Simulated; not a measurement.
# YTe: response to strain

YTe is deformed so: equal xy, yz and zx engineering shear strains of -2 %. What stress and forces result, by LAPW, PAW and all-electron datasets made for the crystal?

Computed with an electronic-structure code (DFT PBEsol, scalar-relativistic, unless a step's input says otherwise).

**1. Starting point**

It takes space group Fm-3m (No. 225, cubic). Conventional cell: a = 6.095 Å, b = 6.095 Å, c = 6.095 Å, α = 90.00°, β = 90.00°, γ = 90.00°. Y (site symmetry m-3m) is surrounded by 6 Te at 3.05 Å. Te (site symmetry m-3m) is surrounded by 6 Y at 3.05 Å.

Structure file:

```cif
data_structure
_symmetry_space_group_name_H-M 'Fm-3m'
_symmetry_Int_Tables_number 225
_cell_length_a 6.0950
_cell_length_b 6.0950
_cell_length_c 6.0950
_cell_angle_alpha 90.000
_cell_angle_beta 90.000
_cell_angle_gamma 90.000
_cell_volume 226.42
loop_
_atom_site_label
_atom_site_type_symbol
_atom_site_symmetry_multiplicity
_atom_site_Wyckoff_symbol
_atom_site_fract_x
_atom_site_fract_y
_atom_site_fract_z
_atom_site_occupancy
Y1 Y 4 a 0.00000 0.00000 0.00000 1
Te1 Te 4 b 0.50000 0.00000 0.00000 1
```

The file gives the conventional cell by its symmetry; the runs use the cell typed in the input.

Atoms are numbered in the order of the input: Y1, Te2.

**2. After the deformation**

Space group Fm-3m before, R-3m after.

**3. Full-potential LAPW**

The input, input.yaml:

```yaml
crystal:
  lattice:
    - [-0.06095, 3.017025, 3.017025]
    - [3.017025, -0.06095, 3.017025]
    - [3.017025, 3.017025, -0.06095]
  atoms:
    - { symbol: "Y", position: [0.0, 0.0, 0.0] }
    - { symbol: Te, position: [0.5, 0.5, 0.5] }
kpoints:
  mp_grid: { grid: [12, 12, 12] }
  band_path:
    path:
      - [0.0, 0.0, 0.0]
      - [0.5, 0.5, 0.5]
      - [0.2551801333, 0.5, 0.7448198667]
      - [-0.2551801333, 0.2551801333, 0.5]
      - [0.0, 0.0, 0.5]
      - [0.0, 0.0, 0.0]
      - [-0.3775900666, 0.0, 0.3775900666]
      - [0.0, 0.3775900666, 0.6224099334]
      - [0.0, 0.5, 0.5]
    npoints: 5
scf:
  occupations: { method: fermi_dirac, width: 0.05 }
hamiltonian:
  xc: pbesol
  pseudopotentials: { kind: all_electron, lapw: { basis_error: 0.0005 } }
output:
  forces: true
  stress: true
  eigenvalues: true
```

Run with:

```sh
$ dft run input.yaml --threads 1 --pin off --max-ram 3072MiB --backend cpu --events-out ev --progress --plain --runs-dir out
```

Standard output:

```text
LAPW: plane waves up to 7.283 Å⁻¹, error target 5.0e-4 eV per atom; small_component_spin mean_spin; Y in spheres of 1.490 Å, 27 of its electrons in bands, Dirac shells []; Te in spheres of 1.558 Å, 24 of its electrons in bands, Dirac shells []
Engine: dft
Pseudopotentials: kind: all_electron
Pseudopotential: Y, LAPW, valence charge 27, Koelling and Harmon's equation, gaussian nucleus
Pseudopotential: Te, LAPW, valence charge 24, Koelling and Harmon's equation, gaussian nucleus
Functional definition: PBEsol
  exchange = pbesol_x
  correlation = pbesol_c
Crystal: 2 atoms, lattice volume = 56.589 Å³
Basis set: ecut = 202.09711408017083 eV, 337 PW (Γ), exchange–correlation at level 2
Bands: 31, of which v1, the nominal top of the filled ones, is band 26 counted from 1 (25 counted from 0)
Symmetry: 12 space group operations
Space group: R-3m (ITA 166), of the structure as read, at distance tolerance 3.8e-5 Å
k-points: 189 of 1728
Non-local potential: Y, projectors of the file, none
Non-local potential: Te, projectors of the file, none
Initial density: superposition of atomic densities (chi_scale 0.1, normalization cell, long waves kept (reshape's long-wave potential 0.00 eV rms))
Initial wavefunctions: plane waves of lowest kinetic energy (no species holds an atomic orbital)
Functional: x = pbesol(κ = 0.804, μ = 0.12345679012345678), c = pbesol(β = 0.046)
iter 1 solved again at ethr=2.37e-4 eV; its pass at ethr=1.00e-1 eV (dr2=1.21e-1 eV) is discarded
SCF iter   1: F=—  HF=-276874.473416 eV  |F-HF|=—  |Δ(HF+E_count)|=         —  Δρ=1.02e-2  dr2=1.21e-1  ethr=2.37e-4  ⟨swp⟩=3.0  Hψ=36626  notcnv=0
preconditioner: auto → Kerker (q_TF=auto, 2.681 Å⁻¹)  [metal: Δε(μ)=0.012 eV  Ē_g=8.237 eV  σ=0.050 eV  W_gap=0.06  n_scr=14 (ndim 8)  ℏωp=14.8 eV  f_vac=0.000  D(μ)=0.82/eV (n_scr^D=0)]
SCF iter   2: F=—  HF=-276874.456915 eV  |F-HF|=—  |Δ(HF+E_count)|=   1.65e-2  Δρ=7.92e-3  dr2=7.92e-2  ethr=2.37e-4  ⟨swp⟩=2.0  Hψ=17775  notcnv=0
SCF iter   3: F=—  HF=-276874.447522 eV  |F-HF|=—  |Δ(HF+E_count)|=   9.39e-3  Δρ=3.10e-3  dr2=1.34e-2  ethr=1.55e-4  ⟨swp⟩=2.0  Hψ=17927  notcnv=0
SCF iter   4: F=—  HF=-276874.446597 eV  |F-HF|=—  |Δ(HF+E_count)|=   9.25e-4  Δρ=1.95e-3  dr2=5.74e-3  ethr=2.62e-5  ⟨swp⟩=2.0  Hψ=17746  notcnv=0
iter 5 solved again at ethr=1.41e-7 eV; its pass at ethr=1.13e-5 eV (dr2=7.18e-5 eV) is discarded
SCF iter   5: F=—  HF=-276874.445942 eV  |F-HF|=—  |Δ(HF+E_count)|=         —  Δρ=4.14e-4  dr2=7.18e-5  ethr=1.41e-7  ⟨swp⟩=2.0  Hψ=29869  notcnv=0
the basis was enlarged: its passes take 170.8 KiB over the memory plan, 1 of 1 planned eigensolver slots
SCF iter   6: F=—  HF=-276874.445855 eV  |F-HF|=—  |Δ(HF+E_count)|=   8.71e-5  Δρ=2.14e-4  dr2=4.16e-5  ethr=1.41e-7  ⟨swp⟩=2.1  Hψ=17777  notcnv=0
SCF iter   7: F=—  HF=-276874.445846 eV  |F-HF|=—  |Δ(HF+E_count)|=   8.91e-6  Δρ=1.04e-4  dr2=7.48e-6  ethr=8.16e-8  ⟨swp⟩=2.0  Hψ=17746  notcnv=0
SCF iter   8: F=-276874.445846 eV  HF=-276874.445846 eV  |F-HF|=8.56e-9  |Δ(HF+E_count)|=   5.93e-8  Δρ=1.27e-5  dr2=8.30e-8  ethr=1.47e-8  ⟨swp⟩=2.0  Hψ=17746  notcnv=0
SCF 1 converged in 8 iterations: F = -276874.445846 eV  dr2 = 8.30e-8
NSCF: frozen V_eff on 41 k-points
SCF converged after 8 iterations
Free energy (F): -276874.445846 eV
Harris-Foulkes:  -276874.445846 eV  (|F-HF|=8.56e-9)
Internal energy: -276874.438389 eV  (E = F + TS)
E sigma→0 (E₀):  -276874.442118 eV
Entropy (-TS):   -0.007456 eV (-3.728 meV/atom)
Fermi energy:    14.262907 eV
--- Per-component energies (eV) ---
  E_band       = -4073.827906
  E_kinetic    = 290094.999309
  E_xc         = -7644.867852
  E_electrostatic = -559324.569846  (all electrons and nuclei)
  E_smearing   = -0.007456  (= −TS)
  E_closure    = 0.000000  (closes the sum)
  E_atoms      = -276863.213473  (free atoms, spherical and without spin; not in F)
  Σ components = -276874.445846   (vs F -276874.445846, Δ=0.00e0)
  Basis errors (estimates in eV, not in F): energy 1.6e-4 per atom: plane waves 1.4e-4 (7.7e-5 summed), levels above the bands 4.1e-48, relativity 9.2e-9, radial functions 2.0e-5, core shells 3.6e-7; eigenvalues (radial functions only) 8.0e-7; not estimated: angular momenta, meshes, grids; target (lapw.basis_error) 5.0e-4; muffin-tin radii Y 1.490 Å, Te 1.558 Å
--- Forces (eV/Å), atoms counted from 1 ---
  atom   1  Y     -0.00000000    -0.00000000     0.00000000
  atom   2  Te    -0.00000000     0.00000000     0.00000000
  max |Σ_I F_I| component: 3.29e-31 eV/Å
--- Stress (GPa, compression-positive) ---
       -0.483737       0.208135       0.208135
        0.208135      -0.483737       0.208135
        0.208135       0.208135      -0.483737
  P = ⅓ Tr σ = -0.4837 GPa (-4.837 kbar)
--- Band table (eV; the first three rows and the last of 189) ---
  k-point 0: bands = ["-267.6598", "-267.6574", "-267.6574", "-145.9560", "-132.5279", "-132.5279", "-132.5279", "-132.5256", "-132.5256", "-96.0637", "-96.0637", "-96.0610", "-29.4066", "-23.5410", "-23.5410", "-23.5136", "-23.5136", "-23.5111", "-9.4326", "-9.4326", "-9.4177", "0.9816", "12.0051", "12.0051", "12.1811", "13.8993", "13.8993", "14.1393", "14.6058", "14.6058", "15.7045"]
  k-point 1: bands = ["-267.6598", "-267.6574", "-267.6574", "-145.9560", "-132.5279", "-132.5279", "-132.5279", "-132.5256", "-132.5256", "-96.0637", "-96.0637", "-96.0610", "-29.4061", "-23.5411", "-23.5411", "-23.5135", "-23.5135", "-23.5110", "-9.4417", "-9.4326", "-9.4188", "1.0440", "11.4824", "11.7448", "11.8999", "14.0283", "14.0599", "14.2663", "14.9402", "14.9583", "16.1353"]
  k-point 2: bands = ["-267.6598", "-267.6574", "-267.6574", "-145.9560", "-132.5279", "-132.5279", "-132.5279", "-132.5256", "-132.5256", "-96.0637", "-96.0637", "-96.0610", "-29.4049", "-23.5412", "-23.5412", "-23.5134", "-23.5133", "-23.5109", "-9.4677", "-9.4325", "-9.4202", "1.2212", "10.4834", "11.2392", "11.3884", "14.2584", "14.3077", "14.5163", "15.7625", "15.7959", "17.1329"]
  k-point 188: bands = ["-267.6598", "-267.6574", "-267.6574", "-145.9560", "-132.5279", "-132.5279", "-132.5279", "-132.5256", "-132.5256", "-96.0637", "-96.0637", "-96.0610", "-29.3988", "-23.5419", "-23.5419", "-23.5121", "-23.5121", "-23.5107", "-9.5689", "-9.4371", "-9.4371", "2.1697", "7.9189", "9.9765", "9.9765", "15.6970", "16.1105", "16.1105", "16.2636", "18.7020", "18.7020"]
```

It took 28 s on 1 thread of Intel Xeon 6975P-C (Granite Rapids), shared host; peak memory 0.77 GiB.

This run gives: pressure -0.48 GPa; no gap.

**4. PAW on the default files**

The input, input.yaml:

```yaml
crystal:
  lattice:
    - [-0.06095, 3.017025, 3.017025]
    - [3.017025, -0.06095, 3.017025]
    - [3.017025, 3.017025, -0.06095]
  atoms:
    - { symbol: "Y", position: [0.0, 0.0, 0.0] }
    - { symbol: Te, position: [0.5, 0.5, 0.5] }
kpoints:
  mp_grid: { grid: [12, 12, 12] }
scf:
  occupations: { method: fermi_dirac, width: 0.05 }
hamiltonian:
  xc: pbesol
  pseudopotentials: { kind: paw }
output:
  forces: true
  stress: true
  eigenvalues: true
  efg: { contact_densities: true }
```

Run with:

```sh
$ dft run input.yaml --threads 1 --pin off --max-ram 3072MiB --backend cpu --events-out ev --progress --plain --runs-dir out
```

Standard output:

```text
Y, Te: output.efg is read without spin–orbit coupling, which moves field gradients at and beside such atoms by some per cent and up to a factor of two; PAW files take it under magnetization.noncollinear and magnetization.spin_orbit
[... 1 set-up line as earlier in the session ...]
Pseudopotentials: kind: paw
Pseudopotential: Y, paw, valence charge 11, recommended cutoff 420 eV (normal)
Pseudopotential: Te, paw, valence charge 16, recommended cutoff 420 eV (normal)
[... 3 set-up lines as earlier in the session ...]
Crystal: 2 atoms, lattice volume = 56.589 Å³
Basis set: ecut = 420 eV, 1103 PW (Γ), exchange–correlation on 60×60×60 points (8 copies of the dense FFT grid, shifted against one another)
Bands: 18, of which v1, the nominal top of the filled ones, is band 14 counted from 1 (13 counted from 0)
[... 2 set-up lines as earlier in the session ...]
k-points: 189 of 1728
Non-local potential: Y, projectors of the file, l = 0: 3, l = 1: 2, l = 2: 2, l = 3: 1
Non-local potential: Te, projectors of the file, l = 0: 2, l = 1: 2, l = 2: 2, l = 3: 2
PAW form: soft (Blöchl's): semilocal exchange-correlation on the pseudo side does not see the compensation charge
PAW frozen core: Y, regenerated for the run's functional, and the local potential with it (the file was generated under x = pbe(κ = 0.804, μ = 0.2195149727645171), c = pbe(β = 0.06672455060314922))
PAW frozen core: Te, regenerated for the run's functional, and the local potential with it (the file was generated under x = pbe(κ = 0.804, μ = 0.2195149727645171), c = pbe(β = 0.06672455060314922))
PAW one-centre angular grid: Y, 590 points (default); XC on 64 Gauss nodes
PAW one-centre angular grid: Te, 590 points (default); XC on 64 Gauss nodes
Initial density: superposition of atomic densities (neutral atoms: chi_scale 0, normalization atom), corrected by the library's trained network
Initial wavefunctions: pseudopotential atomic-orbital guess
[... 1 set-up line as earlier in the session ...]
SCF iter   1: F=—  HF=-10699.348776 eV  |F-HF|=—  |Δ(HF+E_count)|=         —  Δρ=2.43e-3  dr2=3.59e-3  ethr=1.77e-3  ⟨swp⟩=6.2  Hψ=39719  notcnv=0  defer=7
automatic band count: the SCF goes on with 22 bands, as 18 were too few: the levels above may hold too much charge
preconditioner: auto → Kerker (q_TF=auto, 2.412 Å⁻¹)  [metal: Δε(μ)=0.007 eV  Ē_g=9.733 eV  σ=0.050 eV  W_gap=0.04  n_scr=14 (ndim 8)  ℏωp=14.8 eV  f_vac=0.000  D(μ)=0.86/eV (n_scr^D=0)]
SCF iter   2: F=—  HF=-10699.346845 eV  |F-HF|=—  |Δ(HF+E_count)|=   1.93e-3  Δρ=1.58e-3  dr2=1.72e-3  ethr=1.33e-5  ⟨swp⟩=2.1  Hψ=6764  notcnv=0  defer=18
SCF iter   3: F=—  HF=-10699.346516 eV  |F-HF|=—  |Δ(HF+E_count)|=   3.29e-4  Δρ=4.57e-4  dr2=8.53e-5  ethr=6.37e-6  ⟨swp⟩=2.0  Hψ=6059  notcnv=0  defer=18
SCF iter   4: F=—  HF=-10699.346447 eV  |F-HF|=—  |Δ(HF+E_count)|=   6.92e-5  Δρ=2.83e-4  dr2=6.23e-5  ethr=3.16e-7  ⟨swp⟩=2.0  Hψ=6081  notcnv=0  defer=18
SCF iter   5: F=—  HF=-10699.346427 eV  |F-HF|=—  |Δ(HF+E_count)|=   2.01e-5  Δρ=1.80e-4  dr2=2.13e-5  ethr=2.31e-7  ⟨swp⟩=2.0  Hψ=5952  notcnv=0  defer=18
SCF iter   6: F=—  HF=-10699.346417 eV  |F-HF|=—  |Δ(HF+E_count)|=   1.01e-5  Δρ=6.61e-5  dr2=2.58e-6  ethr=7.91e-8  ⟨swp⟩=2.0  Hψ=5973  notcnv=0  defer=18
SCF iter   7: F=-10699.346415 eV  HF=-10699.346415 eV  |F-HF|=1.11e-7  |Δ(HF+E_count)|=   1.56e-6  Δρ=1.22e-5  dr2=8.51e-8  ethr=3.70e-10  ⟨swp⟩=7.7  Hψ=20085  notcnv=0
SCF 1 converged in 7 iterations: F = -10699.346415 eV  dr2 = 8.51e-8
SCF converged after 7 iterations
Free energy (F): -10699.346415 eV
Harris-Foulkes:  -10699.346415 eV  (|F-HF|=1.11e-7)
Internal energy: -10699.338958 eV  (E = F + TS)
E sigma→0 (E₀):  -10699.342686 eV
Entropy (-TS):   -0.007457 eV (-3.729 meV/atom)
Fermi energy:    12.209892 eV
--- Per-component energies (eV) ---
  E_band       = -329.812009
  E_kinetic    = 488.842279
  E_local      = -1741.416388  (includes V_loc(G=0)·N_el)
  E_nonlocal   = -255.780228
  E_hartree    = 959.923576
  E_xc         = -296.985899
  E_vxc        = -304.987015  (∫ρ·V_xc dr)
  E_paw        = -7359.115402  (= ΣΔE_a)
  E_vpaw       = -436.334190  (= ΣTr[D̂ρ^β])
  E_aug_tail   = -0.000185  (compensation charges beyond the density's cutoff)
  E_ewald      = -2495.330299
  E_core_change = 0.523588  (= ΣΔE_core)
  E_smearing   = -0.007457  (= −TS)
  E_closure    = -0.000000  (closes the sum)
  Σ components = -10699.346415   (vs F -10699.346415, Δ=0.00e0)
--- Forces (eV/Å), atoms counted from 1 ---
  atom   1  Y     -0.00000000     0.00000000     0.00000000
  atom   2  Te    -0.00000000     0.00000000    -0.00000000
  max |Σ_I F_I| component: 1.09e-29 eV/Å
--- Stress (GPa, compression-positive) ---
       -0.494491       0.208193       0.208193
        0.208193      -0.494491       0.208193
        0.208193       0.208193      -0.494491
  P = ⅓ Tr σ = -0.4945 GPa (-4.945 kbar)
--- PAW observables at the nuclei: V_zz in 10²¹ V/m², potentials from the cell's mean, atoms counted from 1 ---
  atom   1  Y  V_zz =    +0.129818   η = 0.0000   by run symmetry: allowed
            electrostatic potential = -5716.688091 V   contact ρ = 443140.939737 e/Å³
  atom   2  Te V_zz =    -1.388035   η = 0.0000   by run symmetry: allowed
            electrostatic potential = -8650.056831 V   contact ρ = 1466616.727896 e/Å³
--- Band table (eV; the first three rows and the last of 189) ---
  k-point 0: bands = ["-31.4591", "-25.5991", "-25.5991", "-25.5718", "-25.5718", "-25.5690", "-11.4866", "-11.4866", "-11.4717", "-1.0724", "9.9514", "9.9514", "10.1275", "11.8464", "11.8464", "12.0864", "12.5529", "12.5529", "13.6510", "17.4103", "22.4751", "22.4751"]
  k-point 1: bands = ["-31.4586", "-25.5992", "-25.5992", "-25.5717", "-25.5717", "-25.5690", "-11.4956", "-11.4865", "-11.4728", "-1.0100", "9.4288", "9.6912", "9.8464", "11.9754", "12.0069", "12.2133", "12.8871", "12.9053", "14.0816", "17.6432", "21.2495", "21.7062"]
  k-point 2: bands = ["-31.4574", "-25.5993", "-25.5993", "-25.5716", "-25.5716", "-25.5688", "-11.5217", "-11.4864", "-11.4742", "-0.8328", "8.4299", "9.1857", "9.3351", "12.2054", "12.2548", "12.4633", "13.7091", "13.7426", "15.0788", "18.1727", "20.1357", "20.6241"]
  k-point 188: bands = ["-31.4513", "-25.6000", "-25.6000", "-25.5703", "-25.5703", "-25.5686", "-11.6228", "-11.4910", "-11.4910", "0.1155", "5.8656", "7.9231", "7.9231", "13.6439", "14.0572", "14.0572", "14.2103", "16.6492", "16.6492", "17.7317", "17.7317", "21.2307"]
```

Wall time 7.1 s (1 thread of Intel Xeon 6975P-C (Granite Rapids), shared host); peak memory 0.59 GiB.

Result: pressure -0.49 GPa; no gap; Vzz Y1 0.13 (η = 0.00), Te2 -1.39 (η = 0.00) (10²¹ V/m²).

(Part 1 of 2 ends here.)
